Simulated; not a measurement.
Predict the output of the script below (unnamed code through its Python package).

Contents of `input.yaml`:
```yaml
crystal:
  lattice:
    - [-3.080259, 3.266677, 4.310473]
    - [3.080259, -3.266677, 4.310473]
    - [3.080259, 3.266677, -4.310473]
  atoms:
    - { symbol: "Y", position: [0.5, 0.0, 0.5] }
    - { symbol: "Y", position: [0.0, 0.0, 0.0] }
    - { symbol: Co, position: [0.878021, 0.628021, 0.25], spin: 1.8 }
    - { symbol: Co, position: [0.121979, 0.371979, 0.75], spin: -1.8 }
    - { symbol: Co, position: [0.5, 0.0, 0.0], spin: 1.8 }
    - { symbol: Co, position: [0.5, 0.5, 0.5], spin: -1.8 }
    - { symbol: O, position: [0.272707, 0.263341, 0.009366] }
    - { symbol: O, position: [0.753975, 0.263341, 0.490634] }
    - { symbol: O, position: [0.252535, 0.251345, 0.49881] }
    - { symbol: O, position: [0.727293, 0.736659, 0.990634] }
    - { symbol: O, position: [0.747465, 0.246275, 0.99881] }
    - { symbol: O, position: [0.246025, 0.736659, 0.509366] }
    - { symbol: O, position: [0.252535, 0.753725, 0.00119] }
    - { symbol: O, position: [0.747465, 0.748655, 0.50119] }
magnetization:
  spin_polarized: true
kpoints:
  mp_grid: { grid: [5, 5, 5] }
hamiltonian:
  xc: pbesol
scf:
  occupations: { method: fermi_dirac, width: 0.15 }
basis:
  ecutwfc: 510
output:
  forces: true
  stress: true
  eigenvalues: true
relax:
  f_tol: 0.01
```

Script `convert_yco2o4.py`:
```python
'''Turn an input file for YCo2O4 into a chain of calls.'''

import dft as az

calculation = az.Calculation.from_yaml('input.yaml')
print(calculation.to_python())
```

Output of `python convert_yco2o4.py`:
```text
(
    az.Lattice.of(((-3.080259, 3.266677, 4.310473), (3.080259, -3.266677, 4.310473), (3.080259, 3.266677, -4.310473)))
    .atom("Y", (0.5, 0.0, 0.5))
    .atom("Y", (0.0, 0.0, 0.0))
    .atom("Co", (0.878021, 0.628021, 0.25), moment=1.8)
    .atom("Co", (0.121979, 0.371979, 0.75), moment=-1.8)
    .atom("Co", (0.5, 0.0, 0.0), moment=1.8)
    .atom("Co", (0.5, 0.5, 0.5), moment=-1.8)
    .atom("O", (0.272707, 0.263341, 0.009366))
    .atom("O", (0.753975, 0.263341, 0.490634))
    .atom("O", (0.252535, 0.251345, 0.49881))
    .atom("O", (0.727293, 0.736659, 0.990634))
    .atom("O", (0.747465, 0.246275, 0.99881))
    .atom("O", (0.246025, 0.736659, 0.509366))
    .atom("O", (0.252535, 0.753725, 0.00119))
    .atom("O", (0.747465, 0.748655, 0.50119))
    .calculation()
    .basis(cutoff=510.0)
    .kpoints(5, 5, 5)
    .functional("pbesol")
    .spin("collinear")
    .occupations(method="fermi_dirac", width=0.15)
    .relax(force_tolerance=0.01)
    .forces()
    .stress()
    .band_table(publish=True)
)
```

The input is only written out: it wasn't run, and its settings aren't tested. The structure comes from a database and needn't be a stable phase.

The run behind this (14 atoms in its input) took 0.4 s on one thread of Intel Xeon Platinum 8488C (Sapphire Rapids). The host was shared, so the time is rough. The program was a development build.
